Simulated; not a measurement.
**EuSnP (P4/nmm): electronic structure**

What is the electronic structure of EuSnP (P4/nmm) at the cell found before?

Program: an electronic-structure code. Level of theory: DFT PBE+U (U_eff = 6 eV on Eu 4f), scalar-relativistic, plane waves, PAW. These are calculated values, not measurements.

These runs use a low cutoff (300 eV) and a coarse mesh on purpose, to show what cheap settings give: their numbers aren't properties of the material.

**Measured values to compare with.**

From “Complex Fermiology and Electronic Structure of Antiferromagnet EuSnP”, 2023, arxiv:2311.02785, for a bulk crystal of EuSnP: lattice constant a 4.27 Å; lattice constant c 8.76 Å.

The results are compared with them further down.

### 1 The structure to begin with

Symmetry: P4/nmm, No. 129, tetragonal system. Conventional cell: a = 4.331 Å, b = 4.331 Å, c = 8.953 Å, α = 90.00°, β = 90.00°, γ = 90.00°. Around Eu (site symmetry 4mm) lie 5 P at 3.00 to 3.06 Å. Sn (site symmetry 4mm) has 1 P at 2.49 Å as nearest neighbours. P (site symmetry 4mm) has 1 Sn at 2.49 Å and 5 Eu at 3.00 to 3.06 Å as nearest neighbours.

Structure file:

```xyz
6
Lattice="4.3314 0.0000 0.0000 0.0000 4.3314 0.0000 0.0000 0.0000 8.9526" Properties=species:S:1:pos:R:3 pbc="T T T"
Eu    2.1657    0.0000    7.4702
Eu    0.0000    2.1657    1.4824
Sn    2.1657    0.0000    4.0139
Sn    0.0000    2.1657    4.9387
P     2.1657    0.0000    1.5209
P     0.0000    2.1657    7.4317
```

Starting moments: Eu 7.54, -7.54 μB.

### 2 The electronic structure

File input.yaml:

```yaml
crystal:
  lattice:
    - [4.3313836537, 0.0, 0.0]
    - [0.0, 4.3313836537, 0.0]
    - [0.0, 0.0, 8.9526183749]
  atoms:
    - { symbol: Eu, position: [0.5, 0.0, 0.8344190979], spin: 7.54 }
    - { symbol: Eu, position: [0.0, 0.5, 0.1655809003], spin: -7.54 }
    - { symbol: Sn, position: [0.5, 0.0, 0.4483506545] }
    - { symbol: Sn, position: [0.0, 0.5, 0.5516493435] }
    - { symbol: P, position: [0.5, 0.0, 0.1698799681] }
    - { symbol: P, position: [0.0, 0.5, 0.8301200357] }
basis:
  ecutwfc: 300
  ecutrho_ratio: 4
kpoints:
  mp_grid: { grid: [4, 4, 2] }
  band_path:
    path:
      - [[0.0, 0.0, 0.0], [0.0, 0.5, 0.0], [0.5, 0.5, 0.0], [0.0, 0.0, 0.0], [0.0, 0.0, 0.5], [0.0, 0.5, 0.5], [0.5, 0.5, 0.5], [0.0, 0.0, 0.5]]
      - [[0.0, 0.5, 0.0], [0.0, 0.5, 0.5]]
      - [[0.5, 0.5, 0.0], [0.5, 0.5, 0.5]]
    npoints: 14
hamiltonian:
  xc: pbe
  hubbard: { sites: [{ species: Eu, l: f, u_eff: 6.0 }] }
scf:
  occupations: { method: gaussian, width: 0.05 }
  lower_state_search: "off"
  n_extra_bands: 36
output:
  forces: true
  stress: true
  eigenvalues: true
  populations: true
  hubbard: { sites: [{ species: Eu, l: f }] }
  dos: { projected: true, de: 0.02, nscf_kmesh: { grid: [6, 6, 3] } }
  bader: true
magnetization:
  spin_polarized: true
checkpoint:
  read: start.run
  write: ck
  compress: false
  write_wavefunctions: false
  write_every: 100000
```

It reads its starting density from start.run, saved by an earlier run on this cell.

The run is started by

```sh
$ dft run input.yaml --threads 2 --pin off --max-ram 5120MiB --backend cpu --events-out ev --progress --plain --runs-dir out
```

Log:

```text
Warning: basis.ecutwfc = 300 eV is below the records' recommended 420 eV, and the density's cutoff is lower with it unless basis.ecutrho_ratio is high enough to keep the records' density cutoff: compare with a run at a higher cutoff
Warning: basis.ecutrho_ratio = 4 (ecutrho = 1200 eV) is below the records' recommended 1680 eV
Warning: RAYON_NUM_THREADS=2 ignored (pool sized by the plan → 2); use --threads N
Eu: projections on atomic orbitals take those of the free atom [Kr 4d10] 4f7 5s2 5p6 5d0 6s2, of charge +0.00 (hamiltonian.pseudopotentials.projection_atoms); the dataset's partial waves leave at most 1.0e-3 of an orbital's norm unspanned inside its sphere
Sn: projections on atomic orbitals take those of the free atom [Kr] 4d10 5s2 5p2, of charge +0.00 (hamiltonian.pseudopotentials.projection_atoms); the dataset's partial waves leave at most 5.0e-6 of an orbital's norm unspanned inside its sphere
P: projections on atomic orbitals take those of the free atom [Ne] 3s2 3p3, of charge +0.00 (hamiltonian.pseudopotentials.projection_atoms); the dataset's partial waves leave at most 1.0e-7 of an orbital's norm unspanned inside its sphere
scf.n_extra_bands = 36 over 36 filled bands (N_el = 72.0): the run solves 72 bands
Engine: dft, x86_64-unknown-linux-gnu
Pseudopotentials: kind: paw
Pseudopotential: Eu, paw, valence charge 17, recommended cutoff 420 eV (normal), Eu.paw
Pseudopotential: Sn, paw, valence charge 14, recommended cutoff 420 eV (normal), Sn.paw
Pseudopotential: P, paw, valence charge 5, recommended cutoff 420 eV (normal), P.paw
Functional definition: PBE
  parameter kappa = 0.804
  parameter beta = 0.06672455060314922
  exchange = pbe_x(kappa = kappa, mu = beta*pi^2/3)
  correlation = pbe_c(beta = beta)
Crystal: 6 atoms, lattice volume = 167.959 Å³
Basis set: ecut = 300 eV, 1969 PW (Γ), exchange–correlation on 50×50×108 points (8 copies of the dense FFT grid, shifted against one another)
Bands: 72, of which v1, the nominal top of the filled ones, is band 36 counted from 1 (35 counted from 0)
Symmetry: 8 space group operations
Space group: P4mm (ITA 99), of the structure as read, at distance tolerance 5.5e-5 Å
Magnetic group: BNS 129.413 (UNI 1073), of the structure as read, at distance tolerance 5.5e-5 Å
k-points: 12 of 32
Non-local potential: Eu, projectors of the file, l = 0: 3, l = 1: 2, l = 2: 2, l = 3: 3
Non-local potential: Sn, projectors of the file, l = 0: 2, l = 1: 2, l = 2: 2, l = 3: 2
Non-local potential: P, projectors of the file, l = 0: 2, l = 1: 2, l = 2: 2
PAW form: soft (Blöchl's): semilocal exchange-correlation on the pseudo side does not see the compensation charge
PAW one-centre angular grid: Eu, 590 points (default); XC on 64 Gauss nodes
PAW one-centre angular grid: Sn, 590 points (default); XC on 64 Gauss nodes
PAW one-centre angular grid: P, 110 points (default); XC on 64 Gauss nodes
Initial density: read from a saved state, or passed on in memory by an earlier SCF of this step, an earlier step, the calling program or the single point that the run made first
Stability of the state it starts from, as read at its close in the collinear treatment: not read negative (Ritz values of 1 − χ₀K, real part plus size of imaginary part, from 1.1 to 1.6, by its mixing steps under the symmetry group of the SCF that read it); nothing settles its magnetic order
Starting moments: Σ|m| = 15.08 μB on 2 of 6 sites; this step starts from the density that it was given
Initial wavefunctions: pseudopotential atomic-orbital guess
Functional: x = pbe(κ = 0.804, μ = 0.2195149727645171), c = pbe(β = 0.06672455060314922)
iter 1 solved again at ethr=3.64e-8 eV; its pass at ethr=3.10e-3 eV (dr2=2.62e-5 eV) is discarded
SCF iter   1: F=—  HF=-31096.646402 eV  |F-HF|=—  |Δ(HF+E_count)|=         —  Δρ=1.74e-7 (↑1.74e-7 ↓1.71e-7)  dr2=1.31e-10  dr2_m=2.72e-12  M=-0.000 μB ∫|m|=14.230 μB  β_m=0.30  ethr=3.64e-8  ⟨swp⟩=5.9  Hψ=15146  notcnv=0
eigensolver tolerance schedule: the retry pair's looser diagonalisation over-reported the residual by 199653.39 of it (diagonalisation noise at an unbounded share of the residual, at the tolerance the schedule requests for it); recorded, not acted on — ethr = c·dr2/N_el stays at c = 1.0e-1
preconditioner: auto → Resta (q_TF=auto, 2.369 Å⁻¹)  ε∞=2.6  [insulator: Δε(μ)=0.140 eV  Ē_g=18.408 eV  σ=0.050 eV  W_gap=0.95  n_scr=38 (ndim 8)  ℏωp=23.6 eV  f_vac=0.000  D(μ)=0.56/eV (n_scr^D=2)  ε∞_Penn≈2.6]
spin=Collinear: Resta preconditioning applied to the charge; magnetization (m = ρ↑ − ρ↓) channel mixes plain (no charge-response kernel on spin).
SCF iter   2: F=-31096.646401 eV  HF=-31096.646401 eV  |F-HF|=3.64e-12  |Δ(HF+E_count)|=   1.91e-7  Δρ=7.88e-8 (↑7.88e-8 ↓7.62e-8)  dr2=2.04e-11  dr2_m=1.66e-12  M=-0.000 μB ∫|m|=14.230 μB  ethr=1.00e-12  ⟨swp⟩=10.6  Hψ=8826  notcnv=0
SCF 1 converged in 2 iterations: F = -31096.646401 eV  dr2 = 2.04e-11
NSCF: frozen V_eff on 129 k-points
NSCF: frozen V_eff on 20 k-points
SCF converged after 2 iterations
Magnetization: -0.0000 μB (36.0000 up, 36.0000 down)
Absolute magnetization: 14.2297 μB (∫|ρ↑−ρ↓|, with the PAW one-centre terms)
Spin contamination: 7.0352 ħ² per cell (⟨S²⟩ above its minimum at these occupations)
Per-site moments (μB) at R_I (Å): [(6.856877329243462, 1.2388419246276414), (-6.85687735367175, 1.2388419039470926), (-0.005013081072969035, 1.0283797358734579), (0.005013084918566222, 1.028379757292598), (0.05322198517884661, 1.0283797358734579), (-0.05322198561380437, 1.028379757292598)]
Free energy (F): -31096.646401 eV
Harris-Foulkes:  -31096.646401 eV  (|F-HF|=3.64e-12)
Internal energy: -31096.645707 eV  (E = F + TS)
E sigma→0 (E₀):  -31096.646054 eV
Entropy (-TS):   -0.000694 eV (-0.116 meV/atom)
Fermi energy:    9.330628 eV
--- Per-component energies (eV) ---
  E_band       = -250.791347
  E_kinetic    = 1213.748490
  E_local      = -6289.356532  (includes V_loc(G=0)·N_el)
  E_nonlocal   = 966.289163
  E_hartree    = 2902.749776
  E_xc         = -1241.038499
  E_vxc        = -717.438732  (∫ρ·V_xc dr)
  E_hubbard    = 0.305575  (on-site DFT+U / exact-exchange correction)
  E_vhub       = -41.216921  (the Hubbard potential's part of the band-sum identity)
  E_paw        = -22198.173154  (= ΣΔE_a)
  E_vpaw       = -1188.316444  (= ΣTr[D̂ρ^β])
  E_aug_tail   = 0.000019  (compensation charges beyond the density's cutoff)
  E_ewald      = -6451.170546
  E_smearing   = -0.000694  (= −TS)
  E_closure    = 0.000000  (closes the sum)
  Σ components = -31096.646401   (vs F -31096.646401, Δ=0.00e0)
--- Forces (eV/Å), atoms counted from 1 ---
  atom   1  Eu     0.00000000     0.00000000    -0.00148633
  atom   2  Eu    -0.00000000     0.00000000     0.00148600
  atom   3  Sn     0.00000000     0.00000000     0.00444832
  atom   4  Sn     0.00000000     0.00000000    -0.00444780
  atom   5  P      0.00000000     0.00000000    -0.00446918
  atom   6  P     -0.00000000     0.00000000     0.00446871
  max |Σ_I F_I| component: 2.72e-7 eV/Å
--- Stress (GPa, compression-positive) ---
       -0.020503       0.000000      -0.000000
        0.000000      -0.020503       0.000000
       -0.000000       0.000000      -0.031051
  P = ⅓ Tr σ = -0.0240 GPa (-0.240 kbar)
--- Band table (eV; the first three rows and the last of 24) ---
  k-point 0 ↑: bands = ["-30.8301", "-27.6910", "-12.4522", "-12.3809", "-12.3300", "-12.2920", "-12.2603", "-12.2603", "-12.2575", "-12.2575", "-12.2406", "-12.1701", "-9.8361", "-9.6248", "-9.6248", "-7.5367", "-7.2846", "-7.2846", "-1.4830", "-0.6157", "0.9537", "4.5707", "6.4588", "7.1917", "7.1917", "7.4500", "7.4500", "7.4961", "7.5488", "7.5829", "7.6404", "7.8957", "7.8957", "8.9076", "8.9076", "9.3955", "9.3955", "10.0304", "11.1635", "11.8460", "12.5286", "12.5860", "13.0048", "13.0048", "13.3665", "13.5046", "13.5716", "13.5888", "13.9033", "13.9033", "14.3928", "15.0669", "15.0669", "16.6480", "17.6633", "17.7761", "18.0837", "18.0837", "18.0845", "18.3639", "18.4154", "18.4154", "18.6755", "19.1191", "19.1223", "19.1223", "19.7601", "19.9135", "19.9135", "21.4650", "21.9836", "22.0370"]
  k-point 1 ↑: bands = ["-30.8302", "-27.6912", "-12.4525", "-12.3801", "-12.3305", "-12.2916", "-12.2604", "-12.2604", "-12.2577", "-12.2577", "-12.2408", "-12.1708", "-9.8355", "-9.6248", "-9.6248", "-7.5371", "-7.2846", "-7.2846", "-1.2894", "-0.8699", "0.9861", "4.2944", "7.0436", "7.1804", "7.1804", "7.4938", "7.4984", "7.4984", "7.5484", "7.7955", "7.7955", "7.9393", "8.1019", "8.7779", "8.7779", "9.7091", "9.9206", "9.9206", "10.1046", "10.9691", "11.8270", "11.8270", "12.2443", "12.5914", "12.6427", "13.5592", "13.7425", "14.3634", "14.9266", "14.9266", "15.4148", "15.4148", "16.6643", "16.6767", "16.9967", "17.9051", "17.9051", "18.1158", "18.1853", "18.4054", "18.4054", "18.4487", "18.8442", "18.9361", "18.9361", "19.1691", "19.4171", "19.4171", "20.4011", "20.6589", "21.2385", "21.5232"]
  k-point 2 ↑: bands = ["-30.8287", "-27.6889", "-12.4292", "-12.3588", "-12.3405", "-12.3169", "-12.2934", "-12.2619", "-12.2429", "-12.2384", "-12.2366", "-12.1786", "-9.8304", "-9.6903", "-9.6170", "-7.5264", "-7.3882", "-7.2727", "-1.1070", "-0.4259", "1.3399", "3.9201", "5.8480", "6.1268", "7.2272", "7.2609", "7.4423", "7.4465", "7.5014", "7.5323", "7.5542", "7.7753", "7.8973", "8.0298", "8.2951", "9.2554", "9.6640", "11.3416", "11.8251", "12.1621", "12.3727", "12.9624", "13.2165", "13.2465", "13.6803", "13.8021", "13.9646", "14.3761", "14.6898", "14.7291", "15.0027", "15.0926", "15.4474", "16.2104", "17.4105", "17.5376", "17.7367", "17.8128", "18.1029", "18.2230", "18.3959", "18.4009", "18.5493", "18.6057", "18.7875", "18.8526", "19.8562", "20.4806", "20.7338", "21.1130", "21.5865", "21.8086"]
  k-point 11 ↓: bands = ["-30.8248", "-27.6836", "-12.3672", "-12.3669", "-12.2958", "-12.2940", "-12.2642", "-12.2642", "-12.2613", "-12.2607", "-12.2604", "-12.2604", "-9.8126", "-9.7154", "-9.7154", "-7.5036", "-7.4133", "-7.4133", "-0.5538", "-0.4921", "2.9725", "2.9859", "5.4786", "5.4786", "7.1236", "7.1500", "7.2893", "7.2893", "7.4530", "7.4530", "7.5708", "7.5919", "7.5919", "7.8693", "7.9603", "8.8396", "8.8396", "9.9049", "9.9049", "11.0921", "11.4625", "13.4803", "14.0064", "14.2814", "14.2814", "14.8216", "14.9102", "15.3291", "15.3291", "15.5083", "16.1225", "17.7162", "17.7162", "18.0810", "18.0810", "18.1473", "18.1581", "18.2530", "18.2756", "18.4959", "18.4959", "18.7394", "18.7684", "19.1614", "19.2823", "19.2823", "20.5692", "20.6312", "20.6868", "20.6868", "21.2978", "21.2978"]
Occupation matrices written to <dir>
--- Löwdin populations: 6 sites ---
  site symbol       q [e]    m [muB]
     0     Eu     16.7767     7.0566
     1     Eu     16.7767    -7.0566
     2     Sn     13.8488    -0.0181
     3     Sn     13.8488     0.0181
     4      P      5.3080     0.0911
     5      P      5.3080    -0.0911
  spilling = 0.001846 (of n_electrons = 72.000000)
--- Bader charges: 6 sites ---
  site symbol  charge [e]  shift [e]    m [muB]
     0     Eu      1.3173     0.0000     6.9626
     1     Eu      1.3174     0.0000    -6.9626
     2     Sn      0.0722     0.0010    -0.0074
     3     Sn      0.0722     0.0010     0.0074
     4      P     -1.3895     0.0010     0.0364
     5      P     -1.3895     0.0010    -0.0364
  estimated error of the sums over rays = 3.8e-4 e
--- Occupation matrices: 2 shells (run DFT+U table (all-electron-ortho-atomic); ε = 4.65e-5) ---
  Eu0 f_4F: site group C4v (4mm)
  Eu0 f_4F up     Tr n = 6.9600  λ = 0.989 0.989 0.994 0.996 0.997 0.997 0.998  [2× x(x2-3y2) 0.35 (T1u 0.99) E(1.00) | z3 1.00 (T1u 1.00) A1(1.00) | xyz 1.00 (T2u 1.00) B2(1.00) | 2× xz2 0.35 (T2u 0.99) E(1.00) | z(x2-y2) 1.00 (A2u 1.00) B1(1.00)]
  Eu0 f_4F dn     Tr n = 0.0113  λ = 0.000 0.001 0.001 0.001 0.002 0.003 0.003  [z(x2-y2) 1.00 (A2u 1.00) B1(1.00) | xyz 1.00 (T2u 1.00) B2(1.00) | 2× xz2 0.32 (T2u 1.00) E(1.00) | z3 1.00 (T1u 1.00) A1(1.00) | 2× x(x2-3y2) 0.32 (T1u 1.00) E(1.00)]
  Eu1 f_4F: site group C4v (4mm)
  Eu1 f_4F up     Tr n = 0.0113  λ = 0.000 0.001 0.001 0.001 0.002 0.003 0.003  [z(x2-y2) 1.00 (A2u 1.00) B1(1.00) | xyz 1.00 (T2u 1.00) B2(1.00) | 2× xz2 0.32 (T2u 1.00) E(1.00) | z3 1.00 (T1u 1.00) A1(1.00) | 2× x(x2-3y2) 0.32 (T1u 1.00) E(1.00)]
  Eu1 f_4F dn     Tr n = 6.9600  λ = 0.989 0.989 0.994 0.996 0.997 0.997 0.998  [2× x(x2-3y2) 0.35 (T1u 0.99) E(1.00) | z3 1.00 (T1u 1.00) A1(1.00) | xyz 1.00 (T2u 1.00) B2(1.00) | 2× xz2 0.35 (T2u 0.99) E(1.00) | z(x2-y2) 1.00 (A2u 1.00) B1(1.00)]
  Tr n, λ and their labels are of the run-group-symmetrised matrices; stabiliser: 16 of 32 elements of G0×{1,Θ} (closed), max defect 8.1e-9 at τ = 9.9e-6
```

Wall time 38 s (2 threads of AMD EPYC 9R45 (Zen 5), shared host); peak memory 1.4 GiB.

This gives: volume 27.993 Å³/atom, pressure -0.02 GPa, a metal on this mesh, moments in the atoms' spheres Eu 6.86, -6.86; P 0.05, -0.05 μB.

Band energies at the corners of the path (eV from the Fermi level), the three nearest on each side:

```
point             filled           empty
  Γ ↑  -1.44 -0.42 -0.42  0.07 0.07 0.70
  X ↑  -1.70 -1.67 -1.59  1.23 1.31 1.31
  M ↑  -1.50 -1.40 -1.40  2.15 2.15 2.91
  Z ↑  -1.23 -0.55 -0.55  0.38 0.59 0.59
  R ↑  -1.70 -1.69 -1.67  1.44 1.46 1.47
  A ↑  -1.37 -0.49 -0.49  0.57 0.57 1.76
  Γ ↓  -1.44 -0.42 -0.42  0.07 0.07 0.70
  X ↓  -1.70 -1.67 -1.59  1.23 1.31 1.31
  M ↓  -1.50 -1.40 -1.40  2.15 2.15 2.91
  Z ↓  -1.23 -0.55 -0.55  0.38 0.59 0.59
  R ↓  -1.70 -1.69 -1.67  1.44 1.46 1.47
  A ↓  -1.37 -0.49 -0.49  0.57 0.57 1.76
```

Bands that cross the Fermi level on the path (counted from 0), with the number of crossings: 35 ↑: 6, 36 ↑: 6, 35 ↓: 6, 36 ↓: 6.

The density of states, summed over windows 1 eV wide (Fermi level at zero):

```
from  to    up  down  Eu 5d  Eu 4f  P 3p  Sn 5p  Sn 5s
  -7  -6  0.75  0.75   0.11   0.01  0.12   0.24   0.76
  -6  -5  0.48  0.48   0.06   0.01  0.16   0.12   0.50
  -5  -4  0.08  0.08   0.01   0.00  0.04   0.01   0.07
  -4  -3  1.10  1.10   0.20   0.04  0.76   0.96   0.03
  -3  -2  2.41  2.41   0.52   0.69  1.91   1.28   0.12
  -2  -1  9.13  9.13   0.99  12.86  3.13   0.90   0.14
  -1   0  1.21  1.21   0.36   0.32  1.12   0.46   0.08
   0   1  0.87  0.87   0.26   0.05  0.41   0.77   0.16
   1   2  1.35  1.35   0.99   0.02  0.34   0.78   0.23
   2   3  2.13  2.13   1.71   0.03  0.50   1.12   0.23
   3   4  2.05  2.05   2.15   0.03  0.34   0.76   0.13
   4   5  3.23  3.23   3.66   0.04  0.45   1.02   0.07
   5   6  3.62  3.62   3.56   0.06  0.50   0.91   0.05
```

Below -7 eV the file holds 4.8 more states, down to its end at -10 eV.

The projection uses the shells of the potentials' files: it has no valence p orbitals on Eu, so such weight is missing from the shares.

How the shells are filled (orbitals counted by the eigenvalues of the occupation matrices):

```
         shell  channel  electrons  over 0.8  0.2 to 0.8  under 0.2
Eu 4f (atom 1)       up       6.96         7           0          0
Eu 4f (atom 1)     down       0.01         0           0          7
Eu 4f (atom 2)       up       0.01         0           0          7
Eu 4f (atom 2)     down       6.96         7           0          0
```

Spin moments on the atoms, as numbers (put along z; the direction is arbitrary without spin–orbit coupling):

```
atom  x (μB)  y (μB)  z (μB)
 Eu1    0.00    0.00    6.86
 Eu2    0.00    0.00   -6.86
```

### 3 What came out

| quantity | value |
| --- | --- |
| pressure | -0.02 GPa |
| gap | none (metal) |
| states at the Fermi level | 1.6 per eV per cell |
| spin moments in spheres | Eu 6.86, -6.86; P 0.05, -0.05 μB |
| Bader charges | Eu +1.32; Sn +0.07; P -1.39 e |

In words: Only this one magnetic order is considered here. Bands cross the Fermi level, so it is a metal at this level; the largest share of the states at the Fermi level is Sn 5p (39 % of the projected weight, then P 3p with 34 %). Eu gives up the most charge, +1.32 e by Bader's partition. A measured lattice constant a of EuSnP is 4.27 Å (quoted in “Complex Fermiology and Electronic Structure of Antiferromagnet EuSnP”, 2023, arxiv:2311.02785); the calculated 4.331 Å misses it by +1.4 %. The calculation is for 0 K without zero-point motion. Measured lattice constant c of EuSnP: 8.76 Å (quoted in “Complex Fermiology and Electronic Structure of Antiferromagnet EuSnP”, 2023, arxiv:2311.02785). This calculation gives 8.953 Å (+2.2 %). With a Hubbard U or exact exchange the result depends on the state in which the open shell ends, and a lower one can't be excluded. Spin–orbit coupling is left out, though the cell holds Eu; it can open a gap where p bands cross. Spin–orbit coupling is left out, though the cell holds Eu; it splits the 4f levels.

These runs use a low cutoff (300 eV) and a coarse mesh on purpose, to show what cheap settings give: their numbers aren't properties of the material.
